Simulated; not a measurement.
**F− with C₂H₃N: superposition error and deformation**

Aim: split the binding of a pair into the counterpoise interaction, the basis-set superposition error and the cost of deforming the fragments.

Computed with an electronic-structure code, Gaussian basis. Level: PBE0-D4 structures, single points in def2-TZVPPD.

Levels: PBE-D4, revPBE-D4, BLYP-D4, r2SCAN-D4, B97M-V, PBE0-D4, B3LYP-D4, HSE06-D4, wB97X-V, wB97M-V, B2PLYP, Hartree-Fock, MP2, CCSD, CCSD(T).

Correlated methods freeze the cores. B3LYP uses VWN-RPA correlation. B2PLYP carries no dispersion term here.

129 further runs of the same task are left out: 129 set aside as unsound or not needed. Runs told in other sessions of the task aren't counted.

## (1) The starting structure

The relaxed pair: 7 atoms, charge -1, spin multiplicity 1.

Atoms are counted from 1 here; the program's logs count them from 0.

Bond lengths: C2–C3 1.430 Å, C2–H5 1.094 Å, C2–H6 1.247 Å, C2–H7 1.094 Å, C3–N4 1.158 Å. Angles: C3–C2–H5 109.6°, C3–C2–H6 114.4°, C3–C2–H7 109.6°, H5–C2–H6 107.2°, H5–C2–H7 108.7°, H6–C2–H7 107.2°, C2–C3–N4 178.6°.

Coordinates:

```xyz
7
C2H3FN
F    -0.1864   -0.0339   -2.3861
C    -0.2971   -0.2245    0.1680
C     0.6933    0.4670    0.9335
N     1.5073    1.0368    1.5286
H    -1.2922    0.1383    0.4420
H    -0.1819   -0.0873   -1.0665
H    -0.2430   -1.2963    0.3804
```

Atoms 1 to 1 are fragment A (F−), the rest fragment B (C₂H₃N). From earlier runs, pair energy (eV) and counterpoise interaction (kcal/mol):

```tsv
method	E(pair)	interaction
PBE-D4	-6326.35092	-34.69
revPBE-D4	-6331.80145	-32.75
BLYP-D4	-6332.27648	-31.53
r2SCAN-D4	-6329.93267	-35.87
B97M-V	-6331.85926	-33.02
PBE0-D4	-6326.22657	-35.11
B3LYP-D4	-6333.62020	-32.67
HSE06-D4	-6325.90957	-35.21
wB97X-V	-6331.00569	-31.78
wB97M-V	-6331.03452	-32.19
B2PLYP	-6328.86900	-30.67
Hartree-Fock	-6298.39263	-27.26
MP2	-6320.47621	-29.71
CCSD(T)	-6321.65758	-29.49
```

First each fragment is run alone in its own basis, frozen in the shape it has in the pair (a, b).

## (2) wB97X-V/def2-TZVPPD

The input, a/in.yaml:

```yaml
crystal:
  periodic: [false, false, false]
  atoms:
    - {symbol: F, position_ang: [-0.186396, -0.033949, -2.386057]}
basis:
  gaussian: {orbitals: "def2-TZVPPD.json"}
total_charge: -1
hamiltonian: {xc: {name: wB97X-V}}
```

The input, b/in.yaml:

```yaml
crystal:
  periodic: [false, false, false]
  atoms:
    - {symbol: C, position_ang: [-0.297110, -0.224491, 0.168024]}
    - {symbol: C, position_ang: [0.693301, 0.466974, 0.933526]}
    - {symbol: N, position_ang: [1.507325, 1.036754, 1.528617]}
    - {symbol: H, position_ang: [-1.292169, 0.138315, 0.441987]}
    - {symbol: H, position_ang: [-0.181942, -0.087302, -1.066536]}
    - {symbol: H, position_ang: [-0.243007, -1.296302, 0.380440]}
basis:
  gaussian: {orbitals: "def2-TZVPPD.json"}
hamiltonian: {xc: {name: wB97X-V}}
```

The basis file named in the input lies beside it (Basis Set Exchange, JSON).

The same command starts each run, in its folder.

Run with:

```sh
dft run in.yaml --threads 4 --pin off --events-out ev --progress --plain --max-ram 9574MiB
```

a printed:

```text
Functional definition: wB97X-V
  name "wB97X-V"
  cite "Mardirossian & Head-Gordon, Phys. Chem. Chem. Phys. 16, 9904 (2014) doi:10.1039/C3CP54374A"
  cite "Becke, J. Chem. Phys. 107, 8554 (1997) doi:10.1063/1.475007"
  cite "Vydrov & Van Voorhis, J. Chem. Phys. 133, 244103 (2010) doi:10.1063/1.3521275"
  parameter omega = 0.3/bohr
  parameter cx = 0.167
  parameter cx1 = 0.603
  parameter cx2 = 1.194
  parameter css0 = 0.556
  parameter css1 = -0.257
  parameter cos0 = 1.219
  parameter cos1 = -1.850
  parameter b = 6.0
  parameter c = 0.01
  exchange = spin_sum(e_x_unif_sr(omega)*poly(b97_u_x, 1 - cx, cx1, cx2)) + cx*exact_x_sr(omega) + exact_x_lr(omega)
  correlation = spin_sum(e_c_pw_same_spin*poly(b97_u_same, css0, css1))
      + integral(e_c_pw_opposite_spin*poly(b97_u_opposite, cos0, cos1)) + vv10(b, c)
197 factors; their error is unknown
52 factors; integrals over basis functions are off by at most 4.8e-5 eV
mean field evaluation 1: about -2705.5467 eV, gradient 8.9e1 eV
mean field evaluation 2: about -2701.9389 eV, gradient 1.2e2 eV
mean field evaluation 4: about -2717.2989 eV, gradient 4.7e-1 eV
mean field evaluation 8: about -2717.3078 eV, gradient 1.7e-3 eV
mean field -2717.30775250 eV, -99.8592180471 hartree, gradient 5.3e-5 eV, S^2 0.000000; 0 other end points of the search recorded, 0 dependent functions left out
reference -2717.30775130 eV, -99.8592180030 hartree; 5, 5 occupied and 35, 35 virtual orbitals, 197 factors
Total energy: -2717.30775130 eV, -99.8592180030 hartree
```

Log of b, shortened:

```text
[... 5 set-up lines as earlier in the session ...]
[...]
      + integral(e_c_pw_opposite_spin*poly(b97_u_opposite, cos0, cos1)) + vv10(b, c)
704 factors; their error is unknown
211 factors; integrals over basis functions are off by at most 1.9e-5 eV
[...]
mean field -3612.31734978 eV, -132.7502140879 hartree, gradient 2.7e-5 eV, S^2 0.000000; 0 other end points of the search recorded, 0 dependent functions left out
reference -3612.31734811 eV, -132.7502140263 hartree; 11, 11 occupied and 151, 151 virtual orbitals, 704 factors
Total energy: -3612.31734811 eV, -132.7502140263 hartree
```

Times: 0.2 s (a), 2.2 s (b) on 4 threads of Arm Neoverse V1, shared host.

## (3) wB97M-V/def2-TZVPPD

Each input of step 2 (a, b) changes in the same lines:

```diff
-hamiltonian: {xc: {name: wB97X-V}}
+hamiltonian: {xc: {name: wB97M-V}}
```

Each run has its own folder and the same command.

Run with:

```sh
dft run in.yaml --threads 4 --pin off --events-out ev --progress --plain --max-ram 9574MiB
```

Output in a, shortened:

```text
Functional definition: wB97M-V
  name "wB97M-V"
  cite "Mardirossian & Head-Gordon, J. Chem. Phys. 144, 214110 (2016) doi:10.1063/1.4952647"
[... 2 set-up lines as earlier in the session ...]
  # Of w^i u^j: cxij and so on, Table III.
[...]
  gx(w, u) = 1 - cx + cx01*u + cx10*w
  gss(w, u) = css00 + css04*u^4 + css10*w + css20*w^2 + css43*w^4*u^3
  gos(w, u) = cos00 + cos10*w + (cos20 + cos21*u)*w^2 + (cos60 + cos61*u)*w^6
[...]
      + integral(e_c_pw_mod_opposite_spin*gos(b97_w_opposite, b97_u_opposite)) + vv10(b, c)
197 factors; their error is unknown
52 factors; integrals over basis functions are off by at most 4.8e-5 eV
[...]
mean field -2717.60186938 eV, -99.8700266432 hartree, gradient 1.8e-5 eV, S^2 0.000000; 0 other end points of the search recorded, 0 dependent functions left out
reference -2717.60189901 eV, -99.8700277317 hartree; 5, 5 occupied and 35, 35 virtual orbitals, 197 factors
Total energy: -2717.60189901 eV, -99.8700277317 hartree
```

Output in b, shortened:

```text
[... 5 set-up lines as earlier in the session ...]
  # Of w^i u^j: cxij and so on, Table III.
[...]
  gx(w, u) = 1 - cx + cx01*u + cx10*w
  gss(w, u) = css00 + css04*u^4 + css10*w + css20*w^2 + css43*w^4*u^3
  gos(w, u) = cos00 + cos10*w + (cos20 + cos21*u)*w^2 + (cos60 + cos61*u)*w^6
[...]
      + integral(e_c_pw_mod_opposite_spin*gos(b97_w_opposite, b97_u_opposite)) + vv10(b, c)
704 factors; their error is unknown
211 factors; integrals over basis functions are off by at most 1.9e-5 eV
[...]
mean field -3612.03443397 eV, -132.7398171237 hartree, gradient 8.7e-5 eV, S^2 0.000000; 0 other end points of the search recorded, 0 dependent functions left out
reference -3612.03447653 eV, -132.7398186874 hartree; 11, 11 occupied and 151, 151 virtual orbitals, 704 factors
Total energy: -3612.03447653 eV, -132.7398186874 hartree
```

Times: 0.25 s (a), 2.4 s (b) on 4 threads of Arm Neoverse V1, shared host.

## (4) B2PLYP/def2-TZVPPD

Each input of step 3 (a, b) changes in the same lines:

```diff
-hamiltonian: {xc: {name: wB97M-V}}
+hamiltonian: {xc: {name: B2PLYP}}
```

One command serves all of them, each in its own folder.

Run with:

```sh
dft run in.yaml --threads 4 --pin off --events-out ev --progress --plain --max-ram 9574MiB
```

a printed, shortened:

```text
Functional definition: B2PLYP
  name "B2PLYP"
  cite "Grimme, J. Chem. Phys. 124, 034108 (2006) doi:10.1063/1.2148954"
  cite "Becke, Phys. Rev. A 38, 3098 (1988) doi:10.1103/PhysRevA.38.3098"
  cite "Lee, Yang & Parr, Phys. Rev. B 37, 785 (1988) doi:10.1103/PhysRevB.37.785"
[...]
257 factors; integrals over basis functions are off by at most 1.5e-4 eV
[...]
mean field -2714.40500266 eV, -99.7525439580 hartree, gradient 9.1e-6 eV, S^2 0.000000; 0 other end points of the search recorded, 0 dependent functions left out
1 core orbitals not correlated: weight in the atoms' cores, before any rotation towards them, 1.000 or more for the frozen orbitals, at most 0.000 for the correlated occupied ones
reference -2714.40510179 eV, -99.7525476009 hartree; 4, 4 occupied and 35, 35 virtual orbitals, 257 factors
second order -9.42534965 eV of doubles, -0.00000000 eV of singles
Total energy: -2716.94994619 eV, -99.8460689078 hartree
```

b printed, shortened:

```text
[... 5 set-up lines as earlier in the session ...]
[...]
958 factors; integrals over basis functions are off by at most 8.6e-4 eV
[...]
mean field -3605.87255825 eV, -132.5133723675 hartree, gradient 1.8e-6 eV, S^2 0.000000; 0 other end points of the search recorded, 0 dependent functions left out
3 core orbitals not correlated: weight in the atoms' cores, before any rotation towards them, 1.000 or more for the frozen orbitals, at most 0.000 for the correlated occupied ones
reference -3605.87269565 eV, -132.5133774168 hartree; 8, 8 occupied and 151, 151 virtual orbitals, 958 factors
second order -17.39297767 eV of doubles, -0.00000000 eV of singles
Total energy: -3610.56879962 eV, -132.6859560546 hartree
```

They took 0.15 s (a), 1.5 s (b) on 4 threads of Arm Neoverse V1, shared host.

## (5) B97M-V/def2-TZVPPD

Each input of step 4 (a, b) changes in the same lines:

```diff
-hamiltonian: {xc: {name: B2PLYP}}
+hamiltonian: {xc: {name: B97M-V}}
```

One command serves all of them, each in its own folder.

Run with:

```sh
dft run in.yaml --threads 4 --pin off --events-out ev --progress --plain --max-ram 9574MiB
```

Log of a, shortened:

```text
Functional definition: B97M-V
  name "B97M-V"
  cite "Mardirossian & Head-Gordon, J. Chem. Phys. 142, 074111 (2015) doi:10.1063/1.4907719"
[... 2 set-up lines as earlier in the session ...]
  # Of w^i u^j: cxij and so on, Table III.
[...]
  gx(w, u) = cx00 + cx01*u + cx02*u^2 + (cx10 + cx11*u)*w
  gss(w, u) = css00 + css02*u^2 + css10*w + (css32*w^3 + css42*w^4)*u^2
  gos(w, u) = cos00 + cos01*u + cos03*u^3 + cos10*w + cos32*w^3*u^2
[...]
      + integral(e_c_pw_mod_opposite_spin*gos(b97_w_opposite, b97_u_opposite)) + vv10(b, c)
197 factors; their error is unknown
[...]
mean field -2717.16474812 eV, -99.8539627329 hartree, gradient 8.6e-6 eV, S^2 0.000000; 0 other end points of the search recorded, 0 dependent functions left out
reference -2717.16478331 eV, -99.8539640264 hartree; 5, 5 occupied and 35, 35 virtual orbitals, 197 factors
Total energy: -2717.16478331 eV, -99.8539640264 hartree
```

b printed, shortened:

```text
[... 5 set-up lines as earlier in the session ...]
  # Of w^i u^j: cxij and so on, Table III.
[...]
  gx(w, u) = cx00 + cx01*u + cx02*u^2 + (cx10 + cx11*u)*w
  gss(w, u) = css00 + css02*u^2 + css10*w + (css32*w^3 + css42*w^4)*u^2
  gos(w, u) = cos00 + cos01*u + cos03*u^3 + cos10*w + cos32*w^3*u^2
[...]
      + integral(e_c_pw_mod_opposite_spin*gos(b97_w_opposite, b97_u_opposite)) + vv10(b, c)
704 factors; their error is unknown
[...]
mean field -3613.25945048 eV, -132.7848356500 hartree, gradient 3.0e-5 eV, S^2 0.000000; 0 other end points of the search recorded, 0 dependent functions left out
reference -3613.25950037 eV, -132.7848374832 hartree; 11, 11 occupied and 151, 151 virtual orbitals, 704 factors
Total energy: -3613.25950037 eV, -132.7848374832 hartree
```

They took 0.2 s (a), 2.7 s (b) on 4 threads of Arm Neoverse V1, shared host.

## (6) CCSD(T)/def2-TZVPPD

The same edit goes into each in.yaml of step 5 (a, b):

```diff
-hamiltonian: {xc: {name: B97M-V}}
+correlation: {method: ccsd_t}
```

The same command starts each run, in its folder.

Run with:

```sh
dft run in.yaml --threads 4 --pin off --events-out ev --progress --plain --max-ram 9574MiB
```

Log of a, shortened:

```text
Functional definition: HF
  name "HF"
  cite "Fock, Z. Phys. 61, 126 (1930) doi:10.1007/BF01340294"
  parent pbe
[...]
257 factors; integrals over basis functions are off by at most 1.5e-4 eV
[...]
mean field -2706.33087263 eV, -99.4558251521 hartree, gradient 3.0e-6 eV, S^2 0.000000; 0 other end points of the search recorded, 0 dependent functions left out
1 core orbitals not correlated: weight in the atoms' cores, before any rotation towards them, 1.000 or more for the frozen orbitals, at most 0.000 for the correlated occupied ones
reference -2706.33087263 eV, -99.4558251521 hartree; 4, 4 occupied and 35, 35 virtual orbitals, 257 factors
second order -7.81390746 eV of doubles, -0.00000000 eV of singles
cycle   1  -7.41661808 eV  change    4.0e-1 eV  update   9.9e-2
[...]
cycle   9  -7.66117942 eV  change    1.9e-6 eV  update   3.3e-6
perturbative correction -0.25873590 eV, -0.0095083689 hartree
Total energy: -2714.25078795 eV, -99.7468766719 hartree
```

Log of b, shortened:

```text
[... 4 set-up lines as earlier in the session ...]
[...]
958 factors; integrals over basis functions are off by at most 8.6e-4 eV
[...]
mean field -3590.87755337 eV, -131.9623161020 hartree, gradient 1.3e-6 eV, S^2 0.000000; 0 other end points of the search recorded, 0 dependent functions left out
3 core orbitals not correlated: weight in the atoms' cores, before any rotation towards them, 1.000 or more for the frozen orbitals, at most 0.000 for the correlated occupied ones
reference -3590.87755337 eV, -131.9623161020 hartree; 8, 8 occupied and 151, 151 virtual orbitals, 958 factors
second order -14.10122638 eV of doubles, -0.00000000 eV of singles
cycle   1  -13.95534852 eV  change    1.5e-1 eV  update   9.4e-2
[...]
cycle   9  -14.49010283 eV  change   -1.2e-5 eV  update   9.7e-6
perturbative correction -0.69628454 eV, -0.0255879848 hartree
Total energy: -3606.06394074 eV, -132.5204055441 hartree
```

They took 0.15 s (a), 4.1 s (b) on 4 threads of Arm Neoverse V1, shared host; peak memory 0.91 GiB.

## (7) Relaxing C₂H₃N alone

The input, relax-b/in.yaml:

```yaml
crystal:
  periodic: [false, false, false]
  atoms:
    - {symbol: C, position_ang: [-0.297110, -0.224491, 0.168024]}
    - {symbol: C, position_ang: [0.693301, 0.466974, 0.933526]}
    - {symbol: N, position_ang: [1.507325, 1.036754, 1.528617]}
    - {symbol: H, position_ang: [-1.292169, 0.138315, 0.441987]}
    - {symbol: H, position_ang: [-0.181942, -0.087302, -1.066536]}
    - {symbol: H, position_ang: [-0.243007, -1.296302, 0.380440]}
basis:
  gaussian: {orbitals: def2-TZVP}
hamiltonian: {xc: pbe0, dispersion: d4}
relax: {f_tol: 0.005, max_steps: 200}
```

Run with:

```sh
dft run in.yaml --threads 4 --pin off --events-out ev --progress --plain --max-ram 9574MiB
```

What it wrote, shortened:

```text
Functional definition: PBE0
  name "PBE0"
  cite "Adamo & Barone, J. Chem. Phys. 110, 6158 (1999) doi:10.1063/1.478522"
  cite "Perdew, Burke & Ernzerhof, Phys. Rev. Lett. 77, 3865 (1996) doi:10.1103/PhysRevLett.77.3865"
[... 1 set-up line as earlier in the session ...]
[...]
647 factors; their error is unknown
[...]
mean field -3609.01996561 eV, -132.6290374545 hartree, gradient 1.7e-5 eV, S^2 0.000000; 0 other end points of the search recorded, 0 dependent functions left out
[...]
reference -3609.01998685 eV, -132.6290382351 hartree; 11, 11 occupied and 100, 100 virtual orbitals, 647 factors
relax step   1: F+E_penalty+E_count = -3609.07296491 eV  Δ(F+E_penalty+E_count) = +0.000e0 eV  max|allowed force component| = 3.440e0 eV/Å  Δτ_max = 0.0000 Å  (28 SCF iters, accepted)
[...]
647 factors; their error is unknown
[...]
mean field -3609.35676156 eV, -132.6414144776 hartree, gradient 8.3e-6 eV, S^2 0.000000; 1 other end points of the search recorded, 0 dependent functions left out
[...]
reference -3609.35678256 eV, -132.6414152491 hartree; 11, 11 occupied and 100, 100 virtual orbitals, 647 factors
Total energy: -3609.40979302 eV, -132.6433633477 hartree
Atom 0 at    -0.309114    -0.232188     0.142812 Å, force     0.001517     0.001122    -0.000290 eV/Å
Atom 1 at     0.703024     0.475469     0.901256 Å, force    -0.000899    -0.000654    -0.000085 eV/Å
Atom 2 at     1.505508     1.036547     1.502479 Å, force    -0.002241    -0.001570    -0.001588 eV/Å
Atom 3 at    -1.302085     0.129848     0.413325 Å, force     0.000581     0.000885     0.000554 eV/Å
Atom 4 at    -0.155685    -0.074140    -0.925729 Å, force     0.000001    -0.000037     0.000883 eV/Å
Atom 5 at    -0.255250    -1.301587     0.351915 Å, force     0.001042     0.000255     0.000527 eV/Å
Dipole moment:    -0.583968    -0.408294    -0.437560 e Å
```

It took 3.6 s on 4 threads of Arm Neoverse V1, shared host.

Along the way:

```tsv
step	energy from step 1 (eV)	largest force component (eV/Å)
1	0.0000	3.4403
2	-0.3137	1.2957
3	-0.3340	0.3933
4	-0.3367	0.0650
5	-0.3368	0.0022
```

Close pairs (by a distance rule), those that changed most:

```tsv
bond	before (Å)	after (Å)	change (Å)
C1–H5	1.247	1.091	-0.156
C1–C2	1.430	1.449	+0.019
C2–N3	1.158	1.149	-0.009
C1–H6	1.094	1.091	-0.003
C1–H4	1.094	1.091	-0.003
```

## (8) PBE-D4/def2-TZVPPD

The input, free-b/in.yaml:

```yaml
crystal:
  periodic: [false, false, false]
  atoms:
    - {symbol: C, position_ang: [-0.309114, -0.232188, 0.142812]}
    - {symbol: C, position_ang: [0.703024, 0.475469, 0.901256]}
    - {symbol: N, position_ang: [1.505508, 1.036547, 1.502479]}
    - {symbol: H, position_ang: [-1.302085, 0.129848, 0.413325]}
    - {symbol: H, position_ang: [-0.155685, -0.074140, -0.925729]}
    - {symbol: H, position_ang: [-0.255250, -1.301587, 0.351915]}
basis:
  gaussian: {orbitals: "def2-TZVPPD.json"}
hamiltonian: {xc: pbe, dispersion: d4}
```

Run with:

```sh
dft run in.yaml --threads 4 --pin off --events-out ev --progress --plain --max-ram 9574MiB
```

What it wrote:

```text
Functional definition: PBE
  name "PBE"
[... 2 set-up lines as earlier in the session ...]
  parameter kappa = 0.804
  parameter beta = 0.06672455060314922
  exchange = pbe_x(kappa = kappa, mu = beta*pi^2/3)
  correlation = pbe_c(beta = beta)
704 factors; their error is unknown
mean field evaluation 1: about -3600.9881 eV, gradient 6.2e1 eV
mean field evaluation 2: about -3589.8821 eV, gradient 8.8e1 eV
mean field evaluation 4: about -3609.1793 eV, gradient 4.5e0 eV
mean field evaluation 8: about -3609.2338 eV, gradient 1.1e-1 eV
mean field evaluation 16: about -3609.2143 eV, gradient 2.0e-5 eV
mean field -3609.21433389 eV, -132.6361803569 hartree, gradient 2.0e-5 eV, S^2 0.000000; 0 other end points of the search recorded, 0 dependent functions left out
reference -3609.21436761 eV, -132.6361815965 hartree; 11, 11 occupied and 151, 151 virtual orbitals, 704 factors
Total energy: -3609.27880492 eV, -132.6385496237 hartree
```

Run time: 0.65 s. Hardware: 4 threads of Arm Neoverse V1, shared host.

## (9) r2SCAN-D4/def2-TZVPPD

Changes to free-b/in.yaml since step 8:

```diff
@@ -11,2 +11,2 @@
   gaussian: {orbitals: "def2-TZVPPD.json"}
-hamiltonian: {xc: pbe, dispersion: d4}
+hamiltonian: {xc: r2scan, dispersion: d4}
```

Run with:

```sh
dft run in.yaml --threads 4 --pin off --events-out ev --progress --plain --max-ram 9574MiB
```

What it wrote:

```text
Functional definition: r2SCAN
  name "r2SCAN"
  cite "Furness, Kaplan, Ning, Perdew & Sun, J. Phys. Chem. Lett. 11, 8208 (2020) doi:10.1021/acs.jpclett.0c02405"
  cite "Furness, Kaplan, Ning, Perdew & Sun, J. Phys. Chem. Lett. 11, 9248 (2020) doi:10.1021/acs.jpclett.0c03077"
  parent r2scan
  parameter k0 = 0.174
  parameter k1 = 0.065
  parameter a1 = 4.9479
  exchange = r2scan_x(k0 = k0, k1 = k1, a1 = a1)
  correlation = r2scan_c
704 factors; their error is unknown
mean field evaluation 1: about -3604.9360 eV, gradient 5.6e1 eV
mean field evaluation 2: about -3599.2484 eV, gradient 7.3e1 eV
mean field evaluation 4: about -3611.6118 eV, gradient 2.9e0 eV
mean field evaluation 8: about -3611.6192 eV, gradient 5.2e-1 eV
mean field evaluation 16: about -3611.6195 eV, gradient 7.1e-6 eV
mean field -3611.61953911 eV, -132.7245700188 hartree, gradient 7.1e-6 eV, S^2 0.000000; 0 other end points of the search recorded, 0 dependent functions left out
reference -3611.61954903 eV, -132.7245703834 hartree; 11, 11 occupied and 151, 151 virtual orbitals, 704 factors
Total energy: -3611.63495379 eV, -132.7251364978 hartree
```

Run time: 1.4 s. Hardware: 4 threads of Arm Neoverse V1, shared host.

[end of part 1 of 2]
